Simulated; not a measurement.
**C8H7ClO2: one molecule under many settings**

Aim: run C8H7ClO2 under a spread of inputs, and see what each costs and gives.

Computed with an electronic-structure code, Gaussian basis. Level: the settings change from run to run.

## Step 1: The relaxed structure

An earlier PBE0-D4 in a triple-zeta def2 set relaxation fixed the geometry.

SMILES `COC(=O)c1ccc(Cl)cc1`, 18 atoms, charge 0, spin multiplicity 1.

Atoms are counted from 1 here; the program's logs count them from 0.

Bond lengths: C1–O2 1.423 Å, C1–H12 1.088 Å, C1–H13 1.091 Å, C1–H14 1.091 Å, O2–C3 1.338 Å, C3–O4 1.204 Å, C3–C5 1.482 Å, C5–C6 1.391 Å, C5–C11 1.391 Å, C6–C7 1.382 Å, C6–H15 1.083 Å, C7–C8 1.388 Å, C7–H16 1.082 Å, C8–Cl9 1.724 Å, C8–C10 1.387 Å, C10–C11 1.383 Å, C10–H17 1.082 Å, C11–H18 1.082 Å. Angles: O2–C1–H12 105.8°, O2–C1–H13 110.6°, O2–C1–H14 110.6°, H12–C1–H13 110.5°, H12–C1–H14 110.5°, H13–C1–H14 108.7°, C1–O2–C3 115.1°, O2–C3–O4 123.3°, O2–C3–C5 112.4°, O4–C3–C5 124.3°, C3–C5–C6 117.9°, C3–C5–C11 122.4°, C6–C5–C11 119.7°, C5–C6–C7 120.5°, C5–C6–H15 118.6°, C7–C6–H15 120.8°, C6–C7–C8 119.1°, C6–C7–H16 121.0° and more.

## Step 2: CCSD(T)/def2-TZVP

The input, in.yaml:

```yaml
crystal:
  periodic: [false, false, false]
  atoms:
    - {symbol: C, position_ang: [2.425994, -1.282733, -2.110630]}
    - {symbol: O, position_ang: [1.465470, -1.080530, -1.080767]}
    - {symbol: C, position_ang: [0.854578, 0.110273, -1.099314]}
    - {symbol: O, position_ang: [1.088446, 0.959870, -1.920051]}
    - {symbol: C, position_ang: [-0.131920, 0.257020, -0.003434]}
    - {symbol: C, position_ang: [-0.836612, 1.453245, 0.081749]}
    - {symbol: C, position_ang: [-1.769672, 1.648331, 1.081967]}
    - {symbol: C, position_ang: [-1.994261, 0.633753, 2.001411]}
    - {symbol: Cl, position_ang: [-3.156374, 0.867903, 3.253074]}
    - {symbol: C, position_ang: [-1.301224, -0.565581, 1.932363]}
    - {symbol: C, position_ang: [-0.369664, -0.749945, 0.926767]}
    - {symbol: H, position_ang: [2.822958, -2.283240, -1.954027]}
    - {symbol: H, position_ang: [3.222483, -0.540443, -2.043705]}
    - {symbol: H, position_ang: [1.957383, -1.206601, -3.092744]}
    - {symbol: H, position_ang: [-0.638587, 2.225820, -0.651037]}
    - {symbol: H, position_ang: [-2.322840, 2.575649, 1.155949]}
    - {symbol: H, position_ang: [-1.494124, -1.341968, 2.661351]}
    - {symbol: H, position_ang: [0.177966, -1.680824, 0.861076]}
basis:
  gaussian: {orbitals: def2-TZVP}
hamiltonian: {xc: {name: HF}}
correlation: {method: ccsd_t}
```

Run with:

```sh
> dft run in.yaml --threads 4 --pin off --events-out ev --progress --plain --max-ram 66560MiB --backend cuda --devices 0, --max-vram 37GiB
```

Standard output, cut to the lines that bear on the results:

```text
Functional definition: HF
  name "HF"
  cite "Fock, Z. Phys. 61, 126 (1930) doi:10.1007/BF01340294"
  parent pbe
[...]
2572 factors; integrals over basis functions are off by at most 1.2e-3 eV
[...]
mean field -24937.84630335 eV, -916.4489481686 hartree, gradient 2.9e-6 eV, S^2 0.000000; 0 other end points of the search recorded, 0 dependent functions left out; unrestricted orbitals would lower it
15 core orbitals not correlated: weight in the atoms' cores, before any rotation towards them, 1.000 or more for the frozen orbitals, at most 0.000 for the correlated occupied ones
reference -24937.84630335 eV, -916.4489481686 hartree; 29, 29 occupied and 345, 345 virtual orbitals, 2572 factors
second order -51.29446205 eV of doubles, -0.00000000 eV of singles
cycle   1  -50.69823805 eV  change    6.0e-1 eV  update   1.8e-1
[...]
cycle  12  -52.37646612 eV  change   -1.9e-5 eV  update   6.7e-6
perturbative correction -2.63509850 eV, -0.0968380839 hartree
Total energy: -24992.85786797 eV, -918.4705858804 hartree
```

It took 37 s on 1 × H100 (card shared with other runs) with 4 threads of AMD EPYC 7R13, shared host.

T1 0.013.

## Step 3: MP2/aug-cc-pVDZ

Options: unrestricted orbitals, correlated electrons set to all.

in.yaml, as its differences from that of step 2:

```diff
@@ -22,4 +22,5 @@
 basis:
-  gaussian: {orbitals: def2-TZVP}
+  gaussian: {orbitals: aug-cc-pVDZ}
+magnetization: {spin_polarized: true, initial_magnetization: 0}
 hamiltonian: {xc: {name: HF}}
-correlation: {method: ccsd_t}
+correlation: {method: mp2, electrons: all}
```

The command is unchanged.

Standard output:

```text
Functional definition: HF
  name "HF"
  cite "Fock, Z. Phys. 61, 126 (1930) doi:10.1007/BF01340294"
  parent pbe
  exchange = exact_x
  correlation = 0
3203 factors; integrals over basis functions are off by at most 5.6e-4 eV
mean field evaluation 1: about -24927.2778 eV, gradient 3.7e1 eV
mean field evaluation 2: about -24927.2799 eV, gradient 3.7e1 eV
mean field evaluation 4: about -24934.3863 eV, gradient 4.7e0 eV
mean field evaluation 8: about -24934.5237 eV, gradient 2.0e-1 eV
mean field evaluation 16: about -24934.5678 eV, gradient 4.1e-1 eV
mean field -24934.59545014 eV, -916.3294815169 hartree, gradient 2.0e-6 eV, S^2 0.431447; 3 other end points of the search recorded, 0 dependent functions left out
reference -24934.59545014 eV, -916.3294815169 hartree; 44, 44 occupied and 276, 276 virtual orbitals, 3203 factors
second order -43.97107129 eV of doubles, -0.00000000 eV of singles
Total energy: -24978.56652143 eV, -917.9453885820 hartree
```

Wall time 8.5 s (1 × H100 (card shared with other runs) with 4 threads of AMD EPYC 7R13, shared host).

⟨S²⟩ 0.431. The spin excess of 0.43 shows a contaminated determinant.

## Step 4: wPBEh/def2-SVP

Options: charge -1, multiplicity 2, restricted open-shell orbitals, density fitting with cc-pVTZ-jkfit.

in.yaml, as its differences from that of step 3:

```diff
@@ -22,5 +22,5 @@
 basis:
-  gaussian: {orbitals: aug-cc-pVDZ}
-magnetization: {spin_polarized: true, initial_magnetization: 0}
-hamiltonian: {xc: {name: HF}}
-correlation: {method: mp2, electrons: all}
+  gaussian: {orbitals: def2-SVP, fitting: {mean_field: cc-pVTZ-jkfit}}
+total_charge: -1
+magnetization: {spin_polarized: false, initial_magnetization: 1}
+hamiltonian: {xc: {name: wPBEh}}
```

Run with:

```sh
> dft run in.yaml --threads 4 --pin off --events-out ev --progress --plain --max-ram 66560MiB --backend cpu
```

Standard output, cut to the lines that bear on the results:

```text
Functional definition: wPBEh
  name "wPBEh"
  cite "Heyd, Scuseria & Ernzerhof, J. Chem. Phys. 118, 8207 (2003) doi:10.1063/1.1564060"
  cite "Krukau, Vydrov, Izmaylov & Scuseria, J. Chem. Phys. 125, 224106 (2006) doi:10.1063/1.2404663"
  cite "Heyd & Scuseria, J. Chem. Phys. 120, 7274 (2004) doi:10.1063/1.1668634"
  cite "Ernzerhof & Perdew, J. Chem. Phys. 109, 3313 (1998) doi:10.1063/1.476928"
  cite "Perdew, Burke & Ernzerhof, Phys. Rev. Lett. 77, 3865 (1996) doi:10.1103/PhysRevLett.77.3865"
  parent pbe
[...]
1121 factors; integrals over basis functions are off by at most 1.3e-1 eV
1121 factors; integrals over basis functions are off by at most 1.8e-7 eV
[...]
mean field -24997.07217774 eV, -918.6254589078 hartree, gradient 3.6e-5 eV, S^2 0.750000; 4 other end points of the search recorded, 0 dependent functions left out
reference -24997.07221546 eV, -918.6254602939 hartree; 45, 44 occupied and 148, 149 virtual orbitals, 1121 factors
Total energy: -24997.07221546 eV, -918.6254602939 hartree
```

Wall time 19 s (4 threads of AMD EPYC 7R13, shared host).

## Step 5: SVWN5/aug-cc-pVTZ

in.yaml, as its differences from that of step 4:

```diff
@@ -22,5 +22,4 @@
 basis:
-  gaussian: {orbitals: def2-SVP, fitting: {mean_field: cc-pVTZ-jkfit}}
-total_charge: -1
-magnetization: {spin_polarized: false, initial_magnetization: 1}
-hamiltonian: {xc: {name: wPBEh}}
+  gaussian: {orbitals: aug-cc-pVTZ}
+hamiltonian: {xc: {name: SVWN5}}
+output: {forces: true}
```

Run with:

```sh
> dft run in.yaml --threads 4 --pin off --events-out ev --progress --plain --max-ram 66560MiB --backend cuda --devices 0, --max-vram 37GiB
```

Standard output, cut to the lines that bear on the results:

```text
Functional definition: SVWN5
  name "SVWN5"
  cite "Dirac, Proc. Camb. Phil. Soc. 26, 376 (1930) doi:10.1017/S0305004100016108"
  cite "Slater, Phys. Rev. 81, 385 (1951) doi:10.1103/PhysRev.81.385"
  cite "Vosko, Wilk & Nusair, Can. J. Phys. 58, 1200 (1980) doi:10.1139/p80-159"
[...]
2806 factors; their error is unknown
[...]
mean field -24886.77544256 eV, -914.5721286517 hartree, gradient 2.2e-5 eV, S^2 0.000000; 0 other end points of the search recorded, 0 dependent functions left out
[...]
reference -24886.77552801 eV, -914.5721317921 hartree; 44, 44 occupied and 627, 627 virtual orbitals, 2806 factors
Total energy: -24886.77552801 eV, -914.5721317921 hartree
Atom 0 at     2.425994    -1.282733    -2.110630 Å, force    -0.313987     0.064492     0.336619 eV/Å
Atom 1 at     1.465470    -1.080530    -1.080767 Å, force     0.075034    -0.146011     0.003433 eV/Å
[...]
Atom 8 at    -3.156374     0.867903     3.253074 Å, force     0.043287    -0.008669    -0.046718 eV/Å
Atom 9 at    -1.301224    -0.565581     1.932363 Å, force     0.075479     0.288207    -0.274878 eV/Å
Atom 10 at    -0.369664    -0.749945     0.926767 Å, force    -0.223555     0.358456     0.039549 eV/Å
Atom 11 at     2.822958    -2.283240    -1.954027 Å, force     0.108716    -0.271494     0.041181 eV/Å
Atom 12 at     3.222483    -0.540443    -2.043705 Å, force     0.211826     0.251027     0.010789 eV/Å
Atom 13 at     1.957383    -1.206601    -3.092744 Å, force    -0.146849     0.061730    -0.286272 eV/Å
Atom 14 at    -0.638587     2.225820    -0.651037 Å, force     0.103813     0.241112    -0.278503 eV/Å
Atom 15 at    -2.322840     2.575649     1.155949 Å, force    -0.186691     0.292490     0.038328 eV/Å
Atom 16 at    -1.494124    -1.341968     2.661351 Å, force    -0.075456    -0.239054     0.243662 eV/Å
Atom 17 at     0.177966    -1.680824     0.861076 Å, force     0.210136    -0.305649    -0.057738 eV/Å
Dipole moment:     0.162812    -0.353748     0.027906 e Å
```

Wall time 7 s (1 × H100 (card shared with other runs) with 4 threads of AMD EPYC 7R13, shared host).

Largest force 0.609 eV/Å, dipole 1.88 D.

## Step 6: wB97/ANO-RCC-VTZP

Set apart from the defaults: atoms shaken by 0.03 Å, finite nuclei, the search for lower states set to off.

The input, in.yaml:

```yaml
crystal:
  periodic: [false, false, false]
  atoms:
    - {symbol: C, position_ang: [2.429376, -1.296114, -2.101218]}
    - {symbol: O, position_ang: [1.456950, -1.027818, -1.061105]}
    - {symbol: C, position_ang: [0.825063, 0.084363, -1.152092]}
    - {symbol: O, position_ang: [1.064044, 0.925903, -1.932351]}
    - {symbol: C, position_ang: [-0.098631, 0.271413, -0.074889]}
    - {symbol: C, position_ang: [-0.839194, 1.430620, 0.057035]}
    - {symbol: C, position_ang: [-1.724881, 1.656571, 1.043052]}
    - {symbol: C, position_ang: [-2.038322, 0.656678, 1.996425]}
    - {symbol: Cl, position_ang: [-3.139062, 0.806194, 3.196962]}
    - {symbol: C, position_ang: [-1.320319, -0.555615, 1.987534]}
    - {symbol: C, position_ang: [-0.369725, -0.717125, 0.907895]}
    - {symbol: H, position_ang: [2.853644, -2.261087, -1.990593]}
    - {symbol: H, position_ang: [3.169472, -0.547911, -2.004390]}
    - {symbol: H, position_ang: [1.926953, -1.154077, -3.108736]}
    - {symbol: H, position_ang: [-0.682584, 2.197225, -0.714848]}
    - {symbol: H, position_ang: [-2.331591, 2.587580, 1.152715]}
    - {symbol: H, position_ang: [-1.471984, -1.374559, 2.669647]}
    - {symbol: H, position_ang: [0.172518, -1.667419, 0.865871]}
basis:
  gaussian: {orbitals: ANO-RCC-VTZP, nuclear_model: gaussian}
hamiltonian: {xc: {name: wB97}}
scf: {lower_state_search: off}
output: {forces: true}
```

Launched as before.

Standard output, cut to the lines that bear on the results:

```text
Functional definition: wB97
  name "wB97"
  cite "Chai & Head-Gordon, J. Chem. Phys. 128, 084106 (2008) doi:10.1063/1.2834918"
  cite "Becke, J. Chem. Phys. 107, 8554 (1997) doi:10.1063/1.475007"
[...]
  # The coefficients of nought are those of the uniform gas.
[...]
      + integral(e_c_pw_opposite_spin*poly(b97_u_opposite, 1, cos1, cos2, cos3, cos4))
[...]
2818 factors; their error is unknown
987 factors; integrals over basis functions are off by at most 3.4e-5 eV
[...]
mean field -25074.61823762 eV, -921.4752240458 hartree, gradient 7.7e-6 eV, S^2 0.000000; 0 other end points of the search recorded, 0 dependent functions left out
[...]
reference -25074.61821438 eV, -921.4752231919 hartree; 44, 44 occupied and 388, 388 virtual orbitals, 2818 factors
Total energy: -25074.61821438 eV, -921.4752231919 hartree
Relativity: scalar
[...]
Atom 10 at    -0.369725    -0.717125     0.907895 Å, force    -0.403960    -0.091155     0.862161 eV/Å
Atom 11 at     2.853644    -2.261087    -1.990593 Å, force     0.016038    -0.993052     0.380716 eV/Å
Atom 12 at     3.169472    -0.547911    -2.004390 Å, force     1.072733     0.783267    -0.101958 eV/Å
Atom 13 at     1.926953    -1.154077    -3.108736 Å, force     0.650431    -0.362096     1.140699 eV/Å
Atom 14 at    -0.682584     2.197225    -0.714848 Å, force    -0.042069    -0.180096     0.394551 eV/Å
Atom 15 at    -2.331591     2.587580     1.152715 Å, force     0.770446    -0.674700    -0.444661 eV/Å
Atom 16 at    -1.471984    -1.374559     2.669647 Å, force    -0.191149     0.044639     0.270479 eV/Å
Atom 17 at     0.172518    -1.667419     0.865871 Å, force    -0.140603     0.316225    -0.027862 eV/Å
Dipole moment:     0.188596    -0.420795     0.016707 e Å
Checks for a lower state left out: stability, starts, cluster_reference, orbital_swaps, neighbouring_geometries, increment
```

It took 19 s on 1 × H100 (card shared with other runs) with 4 threads of AMD EPYC 7R13, shared host; peak host memory 1.9 GiB.

Largest force 4.590 eV/Å, dipole 2.22 D.

[end of part 1 of 2]
